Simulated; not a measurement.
# Al3Ni2: an energy map of one atom

The task, for Al3Ni2: map the energy of atom 2 (Al) over a plane.

Computed with an electronic-structure code (DFT PBEsol, scalar-relativistic, plane waves, PAW, unless a step's input says otherwise).

6 further runs of the same task are left out: 3 that didn't finish, 3 set aside as unsound or not needed.

## Step 1: The structure to begin with

Symmetry: P-3m1, No. 164, trigonal system. Conventional cell: a = 4.003 Å, b = 4.003 Å, c = 4.859 Å, α = 90.00°, β = 90.00°, γ = 120.00°. Al (site symmetry -3m) has 6 Ni at 2.42 Å as nearest neighbours. Al (site symmetry 3m) is surrounded by 5 Ni at 2.42 to 2.52 Å and 3 Al at 2.72 Å. Ni (site symmetry 3m) has 8 Al at 2.42 to 2.52 Å and 3 Ni at 2.71 Å as nearest neighbours.

Coordinates:

```xyz
5
Lattice="4.0031 0.0000 0.0000 -2.0016 3.4668 0.0000 0.0000 0.0000 4.8595" Properties=species:S:1:pos:R:3 pbc="T T T"
Al    0.0000    0.0000    0.0000
Al    0.0000    2.3112    3.1479
Al    2.0016    1.1556    1.7116
Ni    0.0000    2.3112    0.7074
Ni    2.0016    1.1556    4.1521
```

It goes back to an entry of the Materials Project, which need not be the stable form.

This cell was relaxed beforehand with the same method: volume 13.49 Å³/atom, gap on the mesh none (metal).

## Step 2: The reference cell

Reference values: F = -13186.6991 eV; pressure 0.02 GPa; largest force 0.008 eV/Å; gap on the mesh none (metal). It was computed beforehand with the settings of the runs below.

## Step 3: The scan: an energy map of one atom

Atom 2 (Al) is moved by p along (1.000, 0.000, 0.000) and q along (0.000, 0.000, 1.000) (Å), all else fixed; its images in the other cells move with it. Points alike by symmetry are run once.

## Step 4: Point p = -0.450, q = -0.450

The input, input.yaml:

```yaml
crystal:
  lattice:
    - [4.0031396433, 0.0, 0.0]
    - [-2.0015698216, 3.466820626, 0.0]
    - [0.0, 0.0, 4.8594646107]
  atoms:
    - { symbol: Al, position: [0.0, 0.0, 0.0] }
    - { symbol: Al, position: [0.2209215665, 0.6666666667, 0.555180112] }
    - { symbol: Al, position: [0.6666666667, 0.3333333333, 0.3522170941] }
    - { symbol: Ni, position: [0.3333333333, 0.6666666667, 0.1455709067] }
    - { symbol: Ni, position: [0.6666666667, 0.3333333333, 0.8544290933] }
basis:
  ecutwfc: 420
kpoints:
  mp_grid: { grid: [12, 12, 10] }
hamiltonian:
  xc: pbesol
scf:
  occupations: { method: gaussian, width: 0.15 }
output:
  forces: true
  stress: true
  eigenvalues: true
  write_density: true
  write_potential: true
  elf: true
  volumetric_format: npy
```

Launch:

```console
$ dft run input.yaml --threads 2 --pin off --max-ram 5120MiB --backend cpu --events-out ev --progress --plain --runs-dir out
```

Output (excerpt; [...] marks lines left out):

```text
Warning: RAYON_NUM_THREADS=2 ignored (pool sized by the plan → 2); use --threads N
[...]
Pseudopotentials: kind: paw
Pseudopotential: Al, paw, valence charge 3, recommended cutoff 420 eV (normal), Al.paw
Pseudopotential: Ni, paw, valence charge 18, recommended cutoff 420 eV (normal), Ni.paw
Functional definition: PBEsol
[...]
Crystal: 5 atoms, lattice volume = 67.440 Å³
Basis set: ecut = 420 eV, 1325 PW (Γ), exchange–correlation on 54×54×72 points (8 copies of the dense FFT grid, shifted against one another)
Bands: 28, of which v1, the nominal top of the filled ones, is band 23 counted from 1 (22 counted from 0)
Symmetry: 1 space group operations
Space group: P1 (ITA 1), of the structure as read, at distance tolerance 4.1e-5 Å
k-points: 724 of 1440 (time reversal used)
[...]
SCF iter   1: F=—  HF=-13184.789607 eV  |F-HF|=—  |Δ(HF+E_count)|=         —  Δρ=1.45e-2  dr2=7.88e-2  ethr=1.77e-3  ⟨swp⟩=6.2  Hψ=91836  notcnv=0
[...]
SCF iter   8: F=-13184.776361 eV  HF=-13184.776361 eV  |F-HF|=5.94e-9  |Δ(HF+E_count)|=   1.43e-8  Δρ=3.80e-6  dr2=9.17e-9  ethr=2.22e-10  ⟨swp⟩=10.5  Hψ=138947  notcnv=0
[...]
SCF converged after 8 iterations
Free energy (F): -13184.776361 eV
[...]
E sigma→0 (E₀):  -13184.767921 eV
Entropy (-TS):   -0.016880 eV (-3.376 meV/atom)
Fermi energy:    11.250087 eV
[...]
--- Forces (eV/Å), atoms counted from 1 ---
  atom   1  Al    -0.18707957     0.05150086    -0.33170090
  atom   2  Al     3.08284205     1.74702191     6.31615605
  atom   3  Al    -2.86612505    -1.59586019    -2.10856749
  atom   4  Ni     0.26573917    -0.00394446    -3.34227361
  atom   5  Ni    -0.29537444    -0.19871642    -0.53362041
[...]
--- Stress (GPa, compression-positive) ---
        9.171603       9.169402       3.245285
        9.169402       6.358150       3.379287
        3.245284       3.379287      12.826461
  P = ⅓ Tr σ = 9.4521 GPa (94.521 kbar)
--- Band table (eV; the first three rows and the last of 724) ---
  k-point 0: bands = ["-91.9457", "-91.6570", "-52.6088", "-52.4586", "-52.4393", "-52.2883", "-52.2143", "-52.1209", "0.6524", "6.1395", "6.3838", "7.7047", "7.7641", "8.3057", "8.4131", "8.8843", "9.0622", "9.1716", "9.5664", "9.6553", "10.0321", "11.9805", "12.8669", "13.9676", [...]
[...]
```

Wall time 67 s (2 threads of Intel Xeon Platinum 8375C at 2.90GHz (Ice Lake), shared host); peak memory 1.2 GiB.

Density in a lattice plane of the grid's cell (edges 4.00 and 4.86 Å, at 0.333 of the third edge), which holds Al and Ni.

Values in e/Å³, 12 rows by 10 columns:
```
 0.26  0.23  0.22  0.24  0.35  1.88 15.25 21.78  3.99  0.49
 0.24  0.18  0.17  0.19  0.35  2.83 29.25 42.80  6.60  0.57
 0.21  0.15  0.14  0.15  0.25  0.95  5.31  7.12  1.77  0.39
 0.20  0.14  0.12  0.13  0.17  0.31  0.57  0.67  0.45  0.29
 0.20  0.14  0.12  0.12  0.15  0.23  0.31  0.36  0.34  0.27
 0.21  0.16  0.13  0.13  0.16  0.21  0.22  0.25  0.31  0.29
 0.23  0.18  0.16  0.16  0.18  0.16  0.09  0.09  0.18  0.27
 0.24  0.21  0.19  0.19  0.21  0.15  0.07  0.06  0.13  0.26
 0.25  0.25  0.25  0.24  0.24  0.22  0.13  0.11  0.19  0.26
 0.27  0.31  0.33  0.29  0.25  0.26  0.26  0.25  0.26  0.25
 0.28  0.33  0.34  0.30  0.26  0.29  0.35  0.36  0.30  0.26
 0.27  0.28  0.29  0.27  0.29  0.49  1.36  1.68  0.68  0.32
```
Columns run along the first of these edges and rows up along the second, over one cell in 10 and 12 even steps from the bottom left corner. Atoms in the plane (fractional): Al at (0.67, 0.35), Ni at (0.67, 0.85).

ELF in the same plane.

Ten even steps from ' ' (0.03) to '@' (0.75):
```
++************++--::::--========--::::==
++**********++==::::--==**####++--::::--
++********++++==::::--++##@@%%**==::::--
++++**++++++==--::::--==**##**++--::::--
++++++++======--::::::--======--::::--==
****++==========--::::::::::::::::--==**
##**====--==========------------==**####
##++==------====++**********####%%%%%%%%
##++==----====++****##%%%%%%@@@@@@@@@@%%
##**++======++++********++++**##@@@@@@%%
%%##**++++++++****++==::      ::++##%%%%
%%##**************++::          ..++%%%%
%%##****++********++..    ....    ==##%%
##**++++++++****##**--          ..==####
**++++====++++**####++::      ..--++####
++++========++****####**==----==++******
++==========++++****##****************++
++++++++++++++++****++++++======++++++++
++**++++++******++==--::::::::::----==++
****************==--::::::----::::::--++
```
Columns run along the first of these edges and rows up along the second, over one cell in 20 and 20 even steps from the bottom left corner. Atoms in the plane (fractional): Al at (0.67, 0.35), Ni at (0.67, 0.85).

Both are smooth fields of the valence electrons: close to the nuclei they are not physical.

Maxima of ELF outside the ion cores: 0.84 on the Al–Al line, 1.1 Å from Al; 0.68 beside Al, off the lines to its neighbours, 1.1 Å from Al; 0.60 on the Al–Ni line, 1.0 Å from Al.

## Step 5: p = -0.450, q = 0.000

Changes to input.yaml since step 4:

```diff
@@ -7,3 +7,3 @@
     - { symbol: Al, position: [0.0, 0.0, 0.0] }
-    - { symbol: Al, position: [0.2209215665, 0.6666666667, 0.555180112] }
+    - { symbol: Al, position: [0.2209215665, 0.6666666667, 0.6477829059] }
     - { symbol: Al, position: [0.6666666667, 0.3333333333, 0.3522170941] }
@@ -23,5 +23 @@
   eigenvalues: true
-  write_density: true
-  write_potential: true
-  elf: true
-  volumetric_format: npy
```

Launch:

```console
$ dft run input.yaml --threads 2 --pin off --max-ram 5120MiB --backend cpu --events-out ev --progress --plain --runs-dir out
```

Output (excerpt; [...] marks lines left out):

```text
Warning: RAYON_NUM_THREADS=2 ignored (pool sized by the plan → 2); use --threads N
[...]
[... 4 set-up lines as earlier in the session ...]
[...]
Crystal: 5 atoms, lattice volume = 67.440 Å³
Basis set: ecut = 420 eV, 1325 PW (Γ), exchange–correlation on 54×54×72 points (8 copies of the dense FFT grid, shifted against one another)
Bands: 28, of which v1, the nominal top of the filled ones, is band 23 counted from 1 (22 counted from 0)
[... 2 set-up lines as earlier in the session ...]
k-points: 724 of 1440 (time reversal used)
[...]
SCF iter   1: F=—  HF=-13186.013768 eV  |F-HF|=—  |Δ(HF+E_count)|=         —  Δρ=1.45e-2  dr2=8.06e-2  ethr=1.77e-3  ⟨swp⟩=6.2  Hψ=91614  notcnv=0
[...]
SCF iter   8: F=-13186.001352 eV  HF=-13186.001352 eV  |F-HF|=5.47e-9  |Δ(HF+E_count)|=   1.46e-8  Δρ=4.34e-6  dr2=1.06e-8  ethr=2.22e-10  ⟨swp⟩=7.4  Hψ=88958  notcnv=0
[...]
SCF converged after 8 iterations
Free energy (F): -13186.001352 eV
[...]
E sigma→0 (E₀):  -13185.993270 eV
Entropy (-TS):   -0.016164 eV (-3.233 meV/atom)
Fermi energy:    11.262972 eV
[...]
--- Forces (eV/Å), atoms counted from 1 ---
  atom   1  Al    -0.65742947     0.23285388     0.37835056
  atom   2  Al     3.34128856     1.13369766    -0.35935651
  atom   3  Al    -1.09990352    -0.61989781    -0.56250232
  atom   4  Ni    -0.20335947     0.00685551    -0.00780392
  atom   5  Ni    -1.38061150    -0.75351528     0.55130237
[...]
--- Stress (GPa, compression-positive) ---
        5.796784       5.006276      -1.206068
        5.006276       2.959491       1.152359
       -1.206067       1.152358       3.632324
  P = ⅓ Tr σ = 4.1295 GPa (41.295 kbar)
--- Band table (eV; the first three rows and the last of 724) ---
[... band rows left out ...]
[...]
```

It took 52 s on 2 threads of Intel Xeon Platinum 8375C at 2.90GHz (Ice Lake), shared host; peak memory 1.2 GiB.

## Step 6: p = -0.450, q = 0.450

Changes to input.yaml since step 5:

```diff
@@ -7,3 +7,3 @@
     - { symbol: Al, position: [0.0, 0.0, 0.0] }
-    - { symbol: Al, position: [0.2209215665, 0.6666666667, 0.6477829059] }
+    - { symbol: Al, position: [0.2209215665, 0.6666666667, 0.7403856998] }
     - { symbol: Al, position: [0.6666666667, 0.3333333333, 0.3522170941] }
@@ -23 +23,5 @@
   eigenvalues: true
+  write_density: true
+  write_potential: true
+  elf: true
+  volumetric_format: npy
```

Launch:

```console
$ dft run input.yaml --threads 2 --pin off --max-ram 5120MiB --backend cpu --events-out ev --progress --plain --runs-dir out
```

Output:

```text
Warning: RAYON_NUM_THREADS=2 ignored (pool sized by the plan → 2); use --threads N
Engine: dft, x86_64-unknown-linux-gnu
[... 4 set-up lines as earlier in the session ...]
  exchange = pbesol_x
  correlation = pbesol_c
Crystal: 5 atoms, lattice volume = 67.440 Å³
Basis set: ecut = 420 eV, 1325 PW (Γ), exchange–correlation on 54×54×72 points (8 copies of the dense FFT grid, shifted against one another)
Bands: 28, of which v1, the nominal top of the filled ones, is band 23 counted from 1 (22 counted from 0)
[... 2 set-up lines as earlier in the session ...]
k-points: 724 of 1440 (time reversal used)
Non-local potential: Al, projectors of the file, l = 0: 2, l = 1: 2, l = 2: 1
Non-local potential: Ni, projectors of the file, l = 0: 3, l = 1: 2, l = 2: 3, l = 3: 1
PAW form: soft (Blöchl's): semilocal exchange-correlation on the pseudo side does not see the compensation charge
PAW frozen core: Al, regenerated for the run's functional, and the local potential with it (the file was generated under x = pbe(κ = 0.804, μ = 0.2195149727645171), c = pbe(β = 0.06672455060314922))
PAW frozen core: Ni, regenerated for the run's functional, and the local potential with it (the file was generated under x = pbe(κ = 0.804, μ = 0.2195149727645171), c = pbe(β = 0.06672455060314922))
PAW one-centre angular grid: Al, 110 points (default); XC on 64 Gauss nodes
PAW one-centre angular grid: Ni, 590 points (default); XC on 64 Gauss nodes
Initial density: superposition of atomic densities (neutral atoms: chi_scale 0, normalization atom), corrected by the library's trained network
Initial wavefunctions: pseudopotential atomic-orbital guess
Functional: x = pbesol(κ = 0.804, μ = 0.12345679012345678), c = pbesol(β = 0.046)
SCF iter   1: F=—  HF=-13184.457980 eV  |F-HF|=—  |Δ(HF+E_count)|=         —  Δρ=1.41e-2  dr2=7.43e-2  ethr=1.77e-3  ⟨swp⟩=6.2  Hψ=92522  notcnv=0
preconditioner: auto → Kerker (q_TF=auto, 2.550 Å⁻¹)  [metal: Δε(μ)=0.007 eV  Ē_g=6.846 eV  σ=0.150 eV  W_gap=0.03  n_scr=20 (ndim 8)  ℏωp=24.3 eV  f_vac=0.000  D(μ)=1.36/eV (n_scr^D=8)]
SCF iter   2: F=—  HF=-13184.446388 eV  |F-HF|=—  |Δ(HF+E_count)|=   1.16e-2  Δρ=3.11e-3  dr2=4.49e-3  ethr=1.65e-4  ⟨swp⟩=3.0  Hψ=38011  notcnv=0  defer=59
SCF iter   3: F=—  HF=-13184.445735 eV  |F-HF|=—  |Δ(HF+E_count)|=   6.53e-4  Δρ=8.33e-4  dr2=5.89e-4  ethr=9.99e-6  ⟨swp⟩=1.8  Hψ=29201  notcnv=0  defer=59
SCF iter   4: F=—  HF=-13184.445593 eV  |F-HF|=—  |Δ(HF+E_count)|=   1.42e-4  Δρ=1.81e-4  dr2=3.95e-5  ethr=1.31e-6  ⟨swp⟩=2.0  Hψ=29025  notcnv=0  defer=59
SCF iter   5: F=—  HF=-13184.445557 eV  |F-HF|=—  |Δ(HF+E_count)|=   3.64e-5  Δρ=1.41e-4  dr2=9.88e-6  ethr=8.79e-8  ⟨swp⟩=2.0  Hψ=31087  notcnv=0  defer=59
SCF iter   6: F=—  HF=-13184.445555 eV  |F-HF|=—  |Δ(HF+E_count)|=   1.11e-6  Δρ=2.68e-5  dr2=4.35e-7  ethr=2.20e-8  ⟨swp⟩=2.1  Hψ=26540  notcnv=0  defer=59
SCF iter   7: F=—  HF=-13184.445556 eV  |F-HF|=—  |Δ(HF+E_count)|=   1.17e-7  Δρ=2.31e-5  dr2=2.52e-7  ethr=2.22e-10  ⟨swp⟩=12.5  Hψ=161266  notcnv=0
SCF iter   8: F=-13184.445556 eV  HF=-13184.445556 eV  |F-HF|=3.25e-9  |Δ(HF+E_count)|=   3.33e-8  Δρ=3.69e-6  dr2=7.92e-9  ethr=2.22e-10  ⟨swp⟩=6.7  Hψ=132515  notcnv=0
SCF 1 converged in 8 iterations: F = -13184.445556 eV  dr2 = 7.92e-9
SCF converged after 8 iterations
Free energy (F): -13184.445556 eV
Harris-Foulkes:  -13184.445556 eV  (|F-HF|=3.25e-9)
Internal energy: -13184.430030 eV  (E = F + TS)
E sigma→0 (E₀):  -13184.437793 eV
Entropy (-TS):   -0.015525 eV (-3.105 meV/atom)
Fermi energy:    11.228568 eV
--- Per-component energies (eV) ---
  E_band       = -770.164187
  E_kinetic    = 652.109637
  E_local      = -10374.799786  (includes V_loc(G=0)·N_el)
  E_nonlocal   = 1306.499189
  E_hartree    = 4512.414496
  E_xc         = -292.988346
  E_vxc        = -313.643971  (∫ρ·V_xc dr)
  E_paw        = -4558.491776  (= ΣΔE_a)
  E_vpaw       = -1065.152171  (= ΣTr[D̂ρ^β])
  E_aug_tail   = 0.001034  (compensation charges beyond the density's cutoff)
  E_ewald      = -4429.626472
  E_core_change = 0.451995  (= ΣΔE_core)
  E_smearing   = -0.015525  (= −TS)
  E_closure    = 0.000000  (closes the sum)
  Σ components = -13184.445556   (vs F -13184.445556, Δ=0.00e0)
--- Forces (eV/Å), atoms counted from 1 ---
  atom   1  Al    -1.77912887     0.78706659     1.50470644
  atom   2  Al     4.59558931     1.03459715    -7.06538673
  atom   3  Al    -0.29090444    -0.19304027     0.69679028
  atom   4  Ni     0.53322313     0.02291402     3.42357592
  atom   5  Ni    -3.05880264    -1.65153662     1.44030222
  max |Σ_I F_I| component: 2.35e-5 eV/Å
--- Stress (GPa, compression-positive) ---
       15.500056       3.858331      -4.799550
        3.858331       9.970907       0.803007
       -4.799548       0.803007      18.553162
  P = ⅓ Tr σ = 14.6747 GPa (146.747 kbar)
--- Band table (eV; the first three rows and the last of 724) ---
  k-point 0: bands = ["-92.0690", "-91.8530", "-52.8233", "-52.5653", "-52.5110", "-52.4997", "-52.3827", "-52.3655", "0.4518", "5.6818", "6.6538", "7.0727", "7.4321", "7.7712", "8.0281", "8.7896", "9.0915", "9.3831", "9.4909", "9.5855", "9.8170", "12.2704", "12.9822", "13.8383", "14.3985", "15.3155", "15.7448", "17.6210"]
  k-point 1: bands = ["-92.0690", "-91.8530", "-52.8233", "-52.5653", "-52.5110", "-52.4997", "-52.3827", "-52.3655", "0.5033", "5.3095", "6.8292", "7.0977", "7.4267", "7.7661", "8.0195", "8.8113", "9.0897", "9.3287", "9.4272", "9.5262", "10.2944", "12.3220", "13.0420", "13.8588", "14.4098", "15.3169", "15.7524", "17.2489"]
  k-point 2: bands = ["-92.0690", "-91.8530", "-52.8233", "-52.5653", "-52.5110", "-52.4998", "-52.3827", "-52.3655", "0.6519", "4.6311", "6.9604", "7.2040", "7.4187", "7.7552", "7.9975", "8.8669", "9.0830", "9.2530", "9.4125", "9.5284", "11.1892", "12.4734", "13.2158", "13.9192", "14.4316", "15.3079", "15.7821", "16.6118"]
  k-point 723: bands = ["-92.0690", "-91.8530", "-52.8235", "-52.5658", "-52.5145", "-52.4965", "-52.3827", "-52.3653", "3.6003", "4.4948", "5.3125", "6.4969", "7.3838", "7.7733", "8.1062", "8.5510", "8.7007", "8.8151", "9.1162", "9.3713", "9.5023", "10.1835", "10.5813", "13.1340", "13.5076", "14.1444", "17.6332", "17.9831"]
```

It took 94 s on 2 threads of Intel Xeon Platinum 8375C at 2.90GHz (Ice Lake), shared host; peak memory 1.2 GiB.

Density in a lattice plane of the grid's cell (edges 4.00 and 4.86 Å, at 0.333 of the third edge), which holds Al and Ni.

Values in e/Å³, 12 rows by 10 columns:
```
 0.34  0.31  0.29  0.27  0.36  1.87 15.33 21.86  4.01  0.56
 0.35  0.27  0.24  0.24  0.37  2.82 29.20 42.78  6.61  0.68
 0.29  0.21  0.18  0.18  0.27  0.96  5.31  7.14  1.84  0.48
 0.21  0.15  0.12  0.13  0.18  0.32  0.58  0.68  0.46  0.30
 0.15  0.11  0.09  0.10  0.14  0.22  0.31  0.34  0.30  0.22
 0.13  0.10  0.08  0.10  0.14  0.19  0.21  0.22  0.24  0.19
 0.14  0.11  0.10  0.12  0.16  0.15  0.09  0.08  0.13  0.18
 0.18  0.15  0.15  0.16  0.19  0.15  0.07  0.06  0.11  0.20
 0.23  0.23  0.23  0.23  0.24  0.22  0.13  0.11  0.19  0.24
 0.26  0.31  0.33  0.29  0.25  0.26  0.26  0.26  0.26  0.25
 0.28  0.34  0.35  0.30  0.26  0.28  0.35  0.36  0.30  0.27
 0.31  0.33  0.32  0.29  0.29  0.49  1.36  1.67  0.68  0.35
```
Columns run along the first of these edges and rows up along the second, over one cell in 10 and 12 even steps from the bottom left corner. Atoms in the plane (fractional): Al at (0.67, 0.35), Ni at (0.67, 0.85).

ELF in the same plane.

Ten even steps from ' ' (0.03) to '@' (0.72):
```
####%%%%####**++--::::--==++====::::--++
##%%%%%%%%##**==::::--==**####++--::::++
##%%%%%%%%##**==::::--++##@@%%**==----++
##%%%%####****==--::--==**####++------**
%%####******++==--::::--======------==**
####**++++++++====--::::::::::::--==**##
##**==------====++====--------==++**##%%
**++==--::----==++**##########%%%%%%%%%%
**==--::::::--==**##%%@@@@@@@@@@@@@@%%##
++==----::----==**######******##%%%%%%##
++====------==++**++==::..    ..--**##**
**++========++****++::    ..      --****
**++++====++**####++::  ..::..    --**##
**++++==++++**##%%##--          ..==####
**++++====++**##%%%%**--      ..==**####
++++======++++**##%%##**==--==++**####**
++++======++++****######**********##****
++++++++++++++******++++========++++++++
****************++==--::::::::::::--==++
**########****++==::::::::----::::::--++
```
Columns run along the first of these edges and rows up along the second, over one cell in 20 and 20 even steps from the bottom left corner. Atoms in the plane (fractional): Al at (0.67, 0.35), Ni at (0.67, 0.85).

Both are smooth fields of the valence electrons: close to the nuclei they are not physical.

The highest ELF values outside the cores: 0.75 on the Al–Al line, 1.0 Å from Al; 0.72 between the atoms, 1.2 Å from Al; 0.66 on the Al–Ni line, 1.0 Å from Al.

## Step 7: p = 0.000, q = -0.450

Changes to input.yaml since step 6:

```diff
@@ -7,3 +7,3 @@
     - { symbol: Al, position: [0.0, 0.0, 0.0] }
-    - { symbol: Al, position: [0.2209215665, 0.6666666667, 0.7403856998] }
+    - { symbol: Al, position: [0.3333333333, 0.6666666667, 0.555180112] }
     - { symbol: Al, position: [0.6666666667, 0.3333333333, 0.3522170941] }
@@ -23,5 +23 @@
   eigenvalues: true
-  write_density: true
-  write_potential: true
-  elf: true
-  volumetric_format: npy
```

Launch:

```console
$ dft run input.yaml --threads 2 --pin off --max-ram 5120MiB --backend cpu --events-out ev --progress --plain --runs-dir out
```

Output (excerpt; [...] marks lines left out):

```text
Warning: RAYON_NUM_THREADS=2 ignored (pool sized by the plan → 2); use --threads N
[...]
[... 4 set-up lines as earlier in the session ...]
[...]
Crystal: 5 atoms, lattice volume = 67.440 Å³
Basis set: ecut = 420 eV, 1325 PW (Γ), exchange–correlation on 54×54×72 points (8 copies of the dense FFT grid, shifted against one another)
Bands: 28, of which v1, the nominal top of the filled ones, is band 23 counted from 1 (22 counted from 0)
Symmetry: 6 space group operations
Space group: P3m1 (ITA 156), of the structure as read, at distance tolerance 4.1e-5 Å
k-points: 162 of 1440 (time reversal used)
[...]
SCF iter   1: F=—  HF=-13185.413650 eV  |F-HF|=—  |Δ(HF+E_count)|=         —  Δρ=1.42e-2  dr2=7.58e-2  ethr=1.77e-3  ⟨swp⟩=6.2  Hψ=20463  notcnv=0
[...]
SCF iter   8: F=-13185.400618 eV  HF=-13185.400618 eV  |F-HF|=9.54e-9  |Δ(HF+E_count)|=   2.30e-8  Δρ=5.44e-6  dr2=1.58e-8  ethr=2.22e-10  ⟨swp⟩=7.5  Hψ=19914  notcnv=0
[...]
SCF converged after 8 iterations
Free energy (F): -13185.400618 eV
[...]
E sigma→0 (E₀):  -13185.392909 eV
Entropy (-TS):   -0.015419 eV (-3.084 meV/atom)
Fermi energy:    11.280929 eV
[...]
--- Forces (eV/Å), atoms counted from 1 ---
  atom   1  Al    -0.00000000    -0.00000000    -0.47822423
  atom   2  Al     0.00000000     0.00000000     6.53129673
  atom   3  Al    -0.00000000    -0.00000000    -1.04648989
  atom   4  Ni     0.00000000    -0.00000000    -4.28666944
  atom   5  Ni     0.00000000     0.00000000    -0.71993843
[...]
--- Stress (GPa, compression-positive) ---
        3.042069      -0.000000      -0.000000
       -0.000000       3.042069      -0.000000
       -0.000000      -0.000000      13.120477
  P = ⅓ Tr σ = 6.4015 GPa (64.015 kbar)
--- Band table (eV; the first three rows and the last of 162) ---
[... band rows left out ...]
[...]
```

Run time: 13 s. Hardware: 2 threads of Intel Xeon Platinum 8375C at 2.90GHz (Ice Lake), shared host; peak memory 0.54 GiB.

(Continued in part 2 of 2.)
